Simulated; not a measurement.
# W: single points about a listed cell

A set of self-consistent runs on W under random distortions, further strains and shifts, swapped elements, to map its energy surface near the listed cell.

The COD cell was measured well above room temperature, so it is larger than a cold one.

Method: DFT PBE, scalar-relativistic, plane waves, PAW.

1 further run of the same task is left out (set aside as unsound or not needed).

### Step 1. The system as given

It takes space group Im-3m (No. 229, cubic). The conventional cell has a = 3.195 Å, b = 3.195 Å, c = 3.195 Å, α = 90.00°, β = 90.00°, γ = 90.00°. W (site symmetry m-3m) has 8 W at 2.77 Å as nearest neighbours.

Coordinates:

```cif
data_structure
_symmetry_space_group_name_H-M 'P 1'
_symmetry_Int_Tables_number 1
_cell_length_a 2.7666
_cell_length_b 2.7666
_cell_length_c 2.7666
_cell_angle_alpha 109.471
_cell_angle_beta 109.471
_cell_angle_gamma 109.471
_cell_volume 16.30
loop_
_atom_site_label
_atom_site_type_symbol
_atom_site_fract_x
_atom_site_fract_y
_atom_site_fract_z
_atom_site_occupancy
W1 W 0.00000 0.00000 0.00000 1
```

The structure comes from the Crystallography Open Database.

### Step 2. Random moves and strain, cell strained

Against the listed cell: strain xx, yy, zz, yz, xz, xy = -3.6, -3.8, -3.0, +0.4, +0.1, -0.3 %.

The input, input.yaml:

```yaml
crystal:
  lattice:
    - [-1.541602149, 1.547336456, 1.554508333]
    - [1.546170427, -1.533344108, 1.545084263]
    - [1.533008675, 1.524750634, -1.540515985]
  atoms:
    - { symbol: W, position: [0.0, 0.0, 0.0] }
basis:
  ecutwfc: 420
kpoints:
  mp_grid: { grid: [16, 16, 16] }
hamiltonian:
  xc: pbe
scf:
  occupations: { method: gaussian, width: 0.1 }
output:
  forces: true
  stress: true
  eigenvalues: true
```

Log, cut to the lines that bear on the results:

```text
Warning: RAYON_NUM_THREADS=1 ignored (pool sized by the plan → 1); use --threads N
[...]
Pseudopotentials: kind: paw
Pseudopotential: W, paw, valence charge 14, recommended cutoff 420 eV (normal), W.paw
Functional definition: PBE
[...]
Crystal: 1 atoms, lattice volume = 14.660 Å³
Basis set: ecut = 420 eV, 321 PW (Γ), exchange–correlation on 36×36×36 points (8 copies of the dense FFT grid, shifted against one another)
Bands: 11, of which v1, the nominal top of the filled ones, is band 7 counted from 1 (6 counted from 0)
Symmetry: 2 space group operations
Space group: P-1 (ITA 2), of the structure as read, at distance tolerance 2.4e-5 Å
k-points: 2052 of 4096
[...]
SCF iter   1: F=—  HF=-10384.677556 eV  |F-HF|=—  |Δ(HF+E_count)|=         —  Δρ=1.98e-3  dr2=1.81e-4  ethr=1.77e-3  ⟨swp⟩=5.0  Hψ=118436  notcnv=0
[...]
SCF iter   6: F=-10384.677308 eV  HF=-10384.677308 eV  |F-HF|=4.11e-9  |Δ(HF+E_count)|=   6.62e-8  Δρ=6.65e-6  dr2=5.27e-9  ethr=7.14e-10  ⟨swp⟩=5.1  Hψ=98253  notcnv=0
[...]
SCF converged after 6 iterations
Free energy (F): -10384.677308 eV
[...]
E sigma→0 (E₀):  -10384.676124 eV
Entropy (-TS):   -0.002369 eV (-2.369 meV/atom)
Fermi energy:    24.733205 eV
[...]
--- Forces (eV/Å), atoms counted from 1 ---
  atom   1  W      0.00000000     0.00000000     0.00000000
[...]
--- Stress (GPa, compression-positive) ---
       35.909627       1.091562      -0.597482
        1.091562      36.771430      -1.776542
       -0.597481      -1.776542      33.332513
  P = ⅓ Tr σ = 35.3379 GPa (353.379 kbar)
--- Band table (eV; the first three rows and the last of 2052) ---
  k-point 0: bands = ["-49.3296", "-12.8107", "-12.7970", "-12.7671", "14.6379", "23.1771", "23.3171", "23.4248", "27.0432", "27.2051", "39.2247"]
[...]
```

It took 24 s on 1 thread of an x86-64 CPU, shared host; peak memory 0.67 GiB.

### Step 3. A distortion of lower symmetry

The change: strain xx, yy, zz, yz, xz, xy = -1.4, -1.4, -1.4, +4.0, +4.0, +4.0 %.

The input, input.yaml:

```yaml
crystal:
  lattice:
    - [-1.447824666, 1.575608666, 1.575608666]
    - [1.575608666, -1.447824666, 1.575608666]
    - [1.575608666, 1.575608666, -1.447824666]
  atoms:
    - { symbol: W, position: [0.0, 0.0, 0.0] }
basis:
  ecutwfc: 420
kpoints:
  mp_grid: { grid: [15, 15, 15] }
hamiltonian:
  xc: pbe
scf:
  occupations: { method: gaussian, width: 0.1 }
output:
  forces: true
  stress: true
  eigenvalues: true
```

Log, cut to the lines that bear on the results:

```text
Warning: RAYON_NUM_THREADS=1 ignored (pool sized by the plan → 1); use --threads N
[...]
Pseudopotentials: kind: paw
Pseudopotential: W, paw, valence charge 14, recommended cutoff 420 eV (normal), W.paw
Functional definition: PBE
[...]
Crystal: 1 atoms, lattice volume = 15.571 Å³
Basis set: ecut = 420 eV, 309 PW (Γ), exchange–correlation on 36×36×36 points (8 copies of the dense FFT grid, shifted against one another)
Bands: 11, of which v1, the nominal top of the filled ones, is band 7 counted from 1 (6 counted from 0)
Symmetry: 12 space group operations
Space group: R-3m (ITA 166), of the structure as read, at distance tolerance 2.5e-5 Å
k-points: 344 of 3375
[...]
SCF iter   1: F=—  HF=-10384.671274 eV  |F-HF|=—  |Δ(HF+E_count)|=         —  Δρ=2.50e-3  dr2=3.67e-4  ethr=1.77e-3  ⟨swp⟩=5.0  Hψ=19921  notcnv=0
[...]
SCF iter   6: F=-10384.671046 eV  HF=-10384.671046 eV  |F-HF|=4.37e-11  |Δ(HF+E_count)|=   4.13e-9  Δρ=1.08e-6  dr2=4.65e-11  ethr=1.37e-10  ⟨swp⟩=2.1  Hψ=13268  notcnv=0
[...]
SCF converged after 6 iterations
Free energy (F): -10384.671046 eV
[...]
E sigma→0 (E₀):  -10384.669715 eV
Entropy (-TS):   -0.002662 eV (-2.662 meV/atom)
Fermi energy:    23.129222 eV
[...]
--- Forces (eV/Å), atoms counted from 1 ---
  atom   1  W      0.00000000     0.00000000     0.00000000
[...]
--- Stress (GPa, compression-positive) ---
       14.828342     -10.332576     -10.332576
      -10.332576      14.828342     -10.332576
      -10.332576     -10.332576      14.828342
  P = ⅓ Tr σ = 14.8283 GPa (148.283 kbar)
--- Band table (eV; the first three rows and the last of 344) ---
  k-point 0: bands = ["-51.0026", "-14.7559", "-14.4478", "-14.4478", "13.3765", "20.8824", "20.8824", "23.2410", "25.7389", "25.7389", "37.0272"]
[...]
```

Wall time 4 s (1 thread of an x86-64 CPU, shared host); peak memory 0.4 GiB.

### Step 4. Substitution of an element, cell strained: W → Re, first probe

Against the listed cell: Re takes all sites of W, and lengths are scaled by 0.959 as a first guess of the size; strain xx, yy, zz, yz, xz, xy = -2.5, -2.5, -2.5, +0.0, +0.0, +0.0 %.

The input, input.yaml:

```yaml
crystal:
  lattice:
    - [-1.4933675935, 1.4933675935, 1.4933675935]
    - [1.4933675935, -1.4933675935, 1.4933675935]
    - [1.4933675935, 1.4933675935, -1.4933675935]
  atoms:
    - { symbol: Re, position: [0.0, 0.0, 0.0] }
basis:
  ecutwfc: 420
kpoints:
  mp_grid: { grid: [8, 8, 8] }
hamiltonian:
  xc: pbe
scf:
  occupations: { method: gaussian, width: 0.1 }
output:
  forces: true
  stress: true
  eigenvalues: true
```

Log, cut to the lines that bear on the results:

```text
Warning: RAYON_NUM_THREADS=1 ignored (pool sized by the plan → 1); use --threads N
[...]
Pseudopotentials: kind: paw
Pseudopotential: Re, paw, valence charge 15, recommended cutoff 420 eV (normal), Re.paw
Functional definition: PBE
[...]
Crystal: 1 atoms, lattice volume = 13.322 Å³
Basis set: ecut = 420 eV, 249 PW (Γ), exchange–correlation on 36×36×36 points (8 copies of the dense FFT grid, shifted against one another)
Bands: 12, of which v1, the nominal top of the filled ones, is band 8 counted from 1 (7 counted from 0)
Symmetry: 48 space group operations
Space group: Im-3m (ITA 229), of the structure as read, at distance tolerance 2.4e-5 Å
k-points: 29 of 512
[...]
SCF iter   1: F=—  HF=-10867.501265 eV  |F-HF|=—  |Δ(HF+E_count)|=         —  Δρ=3.81e-3  dr2=4.87e-4  ethr=1.77e-3  ⟨swp⟩=5.0  Hψ=1846  notcnv=0
[...]
SCF iter   6: F=-10867.501576 eV  HF=-10867.501576 eV  |F-HF|=5.46e-12  |Δ(HF+E_count)|=  2.91e-10  Δρ=4.71e-7  dr2=4.19e-12  ethr=4.77e-12  ⟨swp⟩=2.6  Hψ=1169  notcnv=0
[...]
SCF converged after 6 iterations
Free energy (F): -10867.501576 eV
[...]
E sigma→0 (E₀):  -10867.499662 eV
Entropy (-TS):   -0.003828 eV (-3.828 meV/atom)
Fermi energy:    27.867989 eV
[...]
--- Forces (eV/Å), atoms counted from 1 ---
  atom   1  Re     0.00000000    -0.00000000    -0.00000000
[...]
--- Stress (GPa, compression-positive) ---
       57.716361       0.000000      -0.000000
        0.000000      57.716361       0.000000
       -0.000000      -0.000000      57.716361
  P = ⅓ Tr σ = 57.7164 GPa (577.164 kbar)
--- Band table (eV; the first three rows and the last of 29) ---
  k-point 0: bands = ["-52.8451", "-13.9416", "-13.9416", "-13.9416", "16.3962", "24.8408", "24.8408", "24.8408", "28.7866", "28.7866", "42.5634", "42.5634"]
[...]
```

Wall time 0.7 s (1 thread of an x86-64 CPU, shared host); peak memory 0.31 GiB.

### Step 5. One element swapped, cell strained: W → Re

Edit input.yaml of step 4 so:

```diff
@@ -10,3 +10,3 @@
 kpoints:
-  mp_grid: { grid: [8, 8, 8] }
+  mp_grid: { grid: [20, 20, 20] }
 hamiltonian:
```

Log, cut to the lines that bear on the results:

```text
Warning: RAYON_NUM_THREADS=1 ignored (pool sized by the plan → 1); use --threads N
[...]
Pseudopotentials: kind: paw
Pseudopotential: Re, paw, valence charge 15, recommended cutoff 420 eV (normal), Re.paw
Functional definition: PBE
[...]
Crystal: 1 atoms, lattice volume = 13.322 Å³
Basis set: ecut = 420 eV, 249 PW (Γ), exchange–correlation on 36×36×36 points (8 copies of the dense FFT grid, shifted against one another)
Bands: 12, of which v1, the nominal top of the filled ones, is band 8 counted from 1 (7 counted from 0)
Symmetry: 48 space group operations
Space group: Im-3m (ITA 229), of the structure as read, at distance tolerance 2.4e-5 Å
k-points: 256 of 8000
[...]
SCF iter   1: F=—  HF=-10867.489378 eV  |F-HF|=—  |Δ(HF+E_count)|=         —  Δρ=5.24e-3  dr2=1.62e-3  ethr=1.77e-3  ⟨swp⟩=5.0  Hψ=16121  notcnv=0
[...]
SCF iter   6: F=-10867.489338 eV  HF=-10867.489338 eV  |F-HF|=5.46e-12  |Δ(HF+E_count)|=  3.82e-11  Δρ=7.05e-7  dr2=1.38e-11  ethr=2.91e-12  ⟨swp⟩=2.2  Hψ=10249  notcnv=0
[...]
SCF converged after 6 iterations
Free energy (F): -10867.489338 eV
[...]
E sigma→0 (E₀):  -10867.487366 eV
Entropy (-TS):   -0.003942 eV (-3.942 meV/atom)
Fermi energy:    27.907631 eV
[...]
--- Forces (eV/Å), atoms counted from 1 ---
  atom   1  Re     0.00000000    -0.00000000    -0.00000000
[...]
--- Stress (GPa, compression-positive) ---
       58.295881       0.000000      -0.000000
        0.000000      58.295881      -0.000000
       -0.000000       0.000000      58.295881
  P = ⅓ Tr σ = 58.2959 GPa (582.959 kbar)
--- Band table (eV; the first three rows and the last of 256) ---
  k-point 0: bands = ["-52.8734", "-13.9676", "-13.9676", "-13.9676", "16.3959", "24.8238", "24.8238", "24.8238", "28.7755", "28.7755", "42.5647", "42.5647"]
[...]
```

It took 4.9 s on 1 thread of an x86-64 CPU, shared host; peak memory 0.37 GiB.

### Step 6. Substitution of an element, cell strained: W → Pt, first probe

What differs from the listed cell: Pt takes all sites of W, and lengths are scaled by 0.904 as a first guess of the size; strain xx, yy, zz, yz, xz, xy = -1.5, -1.5, -1.5, +0.0, +0.0, +0.0 %.

The input, input.yaml:

```yaml
crystal:
  lattice:
    - [-1.4222955525, 1.4222955525, 1.4222955525]
    - [1.4222955525, -1.4222955525, 1.4222955525]
    - [1.4222955525, 1.4222955525, -1.4222955525]
  atoms:
    - { symbol: Pt, position: [0.0, 0.0, 0.0] }
basis:
  ecutwfc: 420
kpoints:
  mp_grid: { grid: [8, 8, 8] }
hamiltonian:
  xc: pbe
scf:
  occupations: { method: gaussian, width: 0.1 }
output:
  forces: true
  stress: true
  eigenvalues: true
```

Log, cut to the lines that bear on the results:

```text
[...]
SCF converged after 6 iterations
Free energy (F): -12521.101080 eV
[...]
E sigma→0 (E₀):  -12521.094577 eV
Entropy (-TS):   -0.013006 eV (-13.006 meV/atom)
Fermi energy:    32.748903 eV
[...]
--- Forces (eV/Å), atoms counted from 1 ---
  atom   1  Pt     0.00000000    -0.00000000     0.00000000
[...]
--- Stress (GPa, compression-positive) ---
      177.955291       0.000000      -0.000000
       -0.000000     177.955291       0.000000
        0.000000      -0.000000     177.955291
  P = ⅓ Tr σ = 177.9553 GPa (1779.553 kbar)
--- Band table (eV; the first three rows and the last of 29) ---
  k-point 0: bands = ["-66.5750", "-20.2986", "-20.2986", "-20.2986", "19.5036", "27.0143", "27.0143", "27.0143", "30.9098", "30.9098", "49.1606", "49.1606", "49.1606"]
[...]
```

Run time: 1 s. Hardware: 1 thread of an x86-64 CPU, shared host; peak memory 0.28 GiB.

### Step 7. One element swapped, cell strained: W → Pt

Edit input.yaml of step 6 so:

```diff
@@ -10,3 +10,3 @@
 kpoints:
-  mp_grid: { grid: [8, 8, 8] }
+  mp_grid: { grid: [20, 20, 20] }
 hamiltonian:
```

Log, cut to the lines that bear on the results:

```text
Warning: RAYON_NUM_THREADS=1 ignored (pool sized by the plan → 1); use --threads N
[...]
Pseudopotentials: kind: paw
Pseudopotential: Pt, paw, valence charge 18, recommended cutoff 420 eV (normal), Pt.paw
Functional definition: PBE
[...]
Crystal: 1 atoms, lattice volume = 11.509 Å³
Basis set: ecut = 420 eV, 225 PW (Γ), exchange–correlation on 36×36×36 points (8 copies of the dense FFT grid, shifted against one another)
Bands: 13, of which v1, the nominal top of the filled ones, is band 9 counted from 1 (8 counted from 0)
Symmetry: 48 space group operations
Space group: Im-3m (ITA 229), of the structure as read, at distance tolerance 2.3e-5 Å
k-points: 256 of 8000
[...]
SCF iter   1: F=—  HF=-12521.218297 eV  |F-HF|=—  |Δ(HF+E_count)|=         —  Δρ=5.69e-3  dr2=6.48e-4  ethr=1.77e-3  ⟨swp⟩=5.0  Hψ=18286  notcnv=0
[...]
SCF iter   6: F=-12521.216848 eV  HF=-12521.216848 eV  |F-HF|=8.17e-10  |Δ(HF+E_count)|=   1.30e-9  Δρ=3.62e-6  dr2=1.33e-9  ethr=4.53e-11  ⟨swp⟩=2.1  Hψ=10386  notcnv=0
[...]
SCF converged after 6 iterations
Free energy (F): -12521.216848 eV
[...]
E sigma→0 (E₀):  -12521.216014 eV
Entropy (-TS):   -0.001667 eV (-1.667 meV/atom)
Fermi energy:    32.611429 eV
[...]
--- Forces (eV/Å), atoms counted from 1 ---
  atom   1  Pt     0.00000000    -0.00000000    -0.00000000
[...]
--- Stress (GPa, compression-positive) ---
      175.553747       0.000000       0.000000
        0.000000     175.553747       0.000000
       -0.000000      -0.000000     175.553747
  P = ⅓ Tr σ = 175.5537 GPa (1755.537 kbar)
--- Band table (eV; the first three rows and the last of 256) ---
  k-point 0: bands = ["-66.5833", "-20.3050", "-20.3050", "-20.3050", "19.5034", "27.0102", "27.0102", "27.0102", "30.9085", "30.9085", "49.1615", "49.1615", "49.1615"]
[...]
```

Run time: 3.1 s. Hardware: 1 thread of an x86-64 CPU, shared host; peak memory 0.35 GiB.

### Step 8. One element swapped, cell strained: W → Hf, first probe

Against the listed cell: Hf takes all sites of W, and lengths are scaled by 1.048 as a first guess of the size; strain xx, yy, zz, yz, xz, xy = +4.2, +4.2, +4.2, +0.0, +0.0, +0.0 %.

The input, input.yaml:

```yaml
crystal:
  lattice:
    - [-1.7450762209, 1.7450762209, 1.7450762209]
    - [1.7450762209, -1.7450762209, 1.7450762209]
    - [1.7450762209, 1.7450762209, -1.7450762209]
  atoms:
    - { symbol: Hf, position: [0.0, 0.0, 0.0] }
basis:
  ecutwfc: 420
kpoints:
  mp_grid: { grid: [8, 8, 8] }
hamiltonian:
  xc: pbe
scf:
  occupations: { method: gaussian, width: 0.1 }
output:
  forces: true
  stress: true
  eigenvalues: true
```

Log, cut to the lines that bear on the results:

```text
Warning: RAYON_NUM_THREADS=1 ignored (pool sized by the plan → 1); use --threads N
[...]
Pseudopotentials: kind: paw
Pseudopotential: Hf, paw, valence charge 26, recommended cutoff 420 eV (normal), Hf.paw
Functional definition: PBE
[...]
Crystal: 1 atoms, lattice volume = 21.257 Å³
Basis set: ecut = 420 eV, 429 PW (Γ), exchange–correlation on 48×48×48 points (8 copies of the dense FFT grid, shifted against one another)
Bands: 17, of which v1, the nominal top of the filled ones, is band 13 counted from 1 (12 counted from 0)
Symmetry: 48 space group operations
Space group: Im-3m (ITA 229), of the structure as read, at distance tolerance 2.8e-5 Å
k-points: 29 of 512
[...]
SCF iter   1: F=—  HF=-15721.178752 eV  |F-HF|=—  |Δ(HF+E_count)|=         —  Δρ=2.38e-3  dr2=4.91e-4  ethr=1.77e-3  ⟨swp⟩=5.0  Hψ=2108  notcnv=0
[...]
SCF iter   6: F=-15721.178371 eV  HF=-15721.178371 eV  |F-HF|=1.29e-8  |Δ(HF+E_count)|=   2.00e-7  Δρ=1.22e-5  dr2=2.53e-8  ethr=3.52e-10  ⟨swp⟩=5.4  Hψ=2020  notcnv=0
[...]
SCF converged after 6 iterations
Free energy (F): -15721.178371 eV
[...]
E sigma→0 (E₀):  -15721.173743 eV
Entropy (-TS):   -0.009257 eV (-9.257 meV/atom)
Fermi energy:    20.661093 eV
[...]
--- Forces (eV/Å), atoms counted from 1 ---
  atom   1  Hf     0.00000000     0.00000000    -0.00000000
[...]
--- Stress (GPa, compression-positive) ---
        5.248226       0.000000       0.000000
        0.000000       5.248226      -0.000000
       -0.000000       0.000000       5.248226
  P = ⅓ Tr σ = 5.2482 GPa (52.482 kbar)
--- Band table (eV; the first three rows and the last of 29) ---
  k-point 0: bands = ["-40.7279", "-8.9481", "-8.9481", "-8.9481", "9.3167", "9.3167", "9.3167", "9.4029", "9.4029", "9.4029", "9.4361", "13.5043", "22.2450", "22.2450", "22.2450", "25.1754", "25.1754"]
[...]
```

Run time: 1.7 s. Hardware: 1 thread of an x86-64 CPU, shared host; peak memory 0.31 GiB.

### Step 9. Substitution of an element, cell strained: W → Hf

Edit input.yaml of step 8 so:

```diff
@@ -10,3 +10,3 @@
 kpoints:
-  mp_grid: { grid: [8, 8, 8] }
+  mp_grid: { grid: [16, 16, 16] }
 hamiltonian:
```

Log, cut to the lines that bear on the results:

```text
Warning: RAYON_NUM_THREADS=1 ignored (pool sized by the plan → 1); use --threads N
[...]
Pseudopotentials: kind: paw
Pseudopotential: Hf, paw, valence charge 26, recommended cutoff 420 eV (normal), Hf.paw
Functional definition: PBE
[...]
Crystal: 1 atoms, lattice volume = 21.257 Å³
Basis set: ecut = 420 eV, 429 PW (Γ), exchange–correlation on 48×48×48 points (8 copies of the dense FFT grid, shifted against one another)
Bands: 17, of which v1, the nominal top of the filled ones, is band 13 counted from 1 (12 counted from 0)
Symmetry: 48 space group operations
Space group: Im-3m (ITA 229), of the structure as read, at distance tolerance 2.8e-5 Å
k-points: 145 of 4096
[...]
SCF iter   1: F=—  HF=-15721.173325 eV  |F-HF|=—  |Δ(HF+E_count)|=         —  Δρ=2.75e-3  dr2=6.84e-4  ethr=1.77e-3  ⟨swp⟩=5.1  Hψ=10572  notcnv=0
[...]
SCF iter   6: F=-15721.172891 eV  HF=-15721.172891 eV  |F-HF|=9.79e-9  |Δ(HF+E_count)|=   5.34e-8  Δρ=8.58e-6  dr2=1.67e-8  ethr=3.85e-10  ⟨swp⟩=5.4  Hψ=10162  notcnv=0
[...]
SCF converged after 6 iterations
Free energy (F): -15721.172891 eV
[...]
E sigma→0 (E₀):  -15721.169405 eV
Entropy (-TS):   -0.006972 eV (-6.972 meV/atom)
Fermi energy:    20.694001 eV
[...]
--- Forces (eV/Å), atoms counted from 1 ---
  atom   1  Hf     0.00000000     0.00000000     0.00000000
[...]
--- Stress (GPa, compression-positive) ---
        5.087781       0.000000      -0.000000
       -0.000000       5.087781       0.000000
       -0.000000      -0.000000       5.087781
  P = ⅓ Tr σ = 5.0878 GPa (50.878 kbar)
--- Band table (eV; the first three rows and the last of 145) ---
  k-point 0: bands = ["-40.7171", "-8.9381", "-8.9381", "-8.9381", "9.3263", "9.3263", "9.3263", "9.4119", "9.4119", "9.4119", "9.4467", "13.5043", "22.2499", "22.2499", "22.2499", "25.1805", "25.1805"]
[...]
```

Wall time 4.1 s (1 thread of an x86-64 CPU, shared host); peak memory 0.39 GiB.

### Step 10. A random distortion, cell strained

What differs from the listed cell: strain xx, yy, zz, yz, xz, xy = -0.4, -0.3, -1.1, +0.4, -0.2, +0.4 %.

The input, input.yaml:

```yaml
crystal:
  lattice:
    - [-1.586693928, 1.592923398, 1.589089878]
    - [1.581103378, -1.580240836, 1.570816766]
    - [1.600079302, 1.59362621, -1.576407316]
  atoms:
    - { symbol: W, position: [0.0, 0.0, 0.0] }
basis:
  ecutwfc: 420
kpoints:
  mp_grid: { grid: [16, 16, 16] }
hamiltonian:
  xc: pbe
scf:
  occupations: { method: gaussian, width: 0.1 }
output:
  forces: true
  stress: true
  eigenvalues: true
```

Log, cut to the lines that bear on the results:

```text
Warning: RAYON_NUM_THREADS=1 ignored (pool sized by the plan → 1); use --threads N
[...]
Pseudopotentials: kind: paw
Pseudopotential: W, paw, valence charge 14, recommended cutoff 420 eV (normal), W.paw
Functional definition: PBE
[...]
Crystal: 1 atoms, lattice volume = 16.015 Å³
Basis set: ecut = 420 eV, 321 PW (Γ), exchange–correlation on 40×40×40 points (8 copies of the dense FFT grid, shifted against one another)
Bands: 11, of which v1, the nominal top of the filled ones, is band 7 counted from 1 (6 counted from 0)
Symmetry: 2 space group operations
Space group: P-1 (ITA 2), of the structure as read, at distance tolerance 2.5e-5 Å
k-points: 2052 of 4096
[...]
SCF iter   1: F=—  HF=-10384.824957 eV  |F-HF|=—  |Δ(HF+E_count)|=         —  Δρ=1.65e-3  dr2=1.80e-4  ethr=1.77e-3  ⟨swp⟩=5.0  Hψ=118481  notcnv=0
[...]
SCF iter   6: F=-10384.824713 eV  HF=-10384.824713 eV  |F-HF|=4.11e-9  |Δ(HF+E_count)|=   5.69e-8  Δρ=6.30e-6  dr2=5.15e-9  ethr=7.14e-10  ⟨swp⟩=4.5  Hψ=76673  notcnv=0
[...]
SCF converged after 6 iterations
Free energy (F): -10384.824713 eV
[...]
E sigma→0 (E₀):  -10384.823252 eV
Entropy (-TS):   -0.002923 eV (-2.923 meV/atom)
Fermi energy:    22.398967 eV
[...]
--- Forces (eV/Å), atoms counted from 1 ---
  atom   1  W      0.00000000     0.00000000     0.00000000
[...]
--- Stress (GPa, compression-positive) ---
        1.573006      -1.052982       0.486688
       -1.052982       1.098185      -1.053028
        0.486688      -1.053028       3.520924
  P = ⅓ Tr σ = 2.0640 GPa (20.640 kbar)
--- Band table (eV; the first three rows and the last of 2052) ---
  k-point 0: bands = ["-51.7546", "-15.3866", "-15.3753", "-15.3471", "12.7882", "21.0157", "21.1508", "21.2543", "24.5243", "24.6605", "36.6978"]
[...]
```

Wall time 23 s (1 thread of an x86-64 CPU, shared host); peak memory 0.71 GiB.

### Step 11. All points side by side

| step | case | energy (meV/atom) | pressure (GPa) | largest force (eV/Å) | gap on the mesh (eV) |
| --- | --- | --- | --- | --- | --- |
| 2 | random moves and strain, cell strained | +0.0 | 35.3 | 0.00 | 0.00 |
| 3 | a distortion of lower symmetry | +6.4* | 14.8 | 0.00 | 0.00 |
| 5 | one element swapped, cell strained: W → Re | n/a | 58.3 | 0.00 | 0.00 |
| 7 | one element swapped, cell strained: W → Pt | n/a | 175.6 | 0.00 | 0.00 |
| 9 | substitution of an element, cell strained: W → Hf | n/a | 5.1 | 0.00 | 0.00 |
| 10 | a random distortion, cell strained | -147.1 | 2.1 | 0.00 | 0.00 |

Energies are counted from step 2, with the smearing taken to zero; a star marks another k mesh, which can shift energies by itself, so starred rows don't rank against the others. Other atoms or functionals have another zero of energy (n/a). A gap of 0.00 means none on the mesh at this level.

**Reading.** With one atom in the cell, moving it shifts the whole crystal, so no force arises from that. The distorted cells of the listed formula and level show no gap on the mesh. Spin-orbit coupling is left out for Hf, Pt, Re, W.
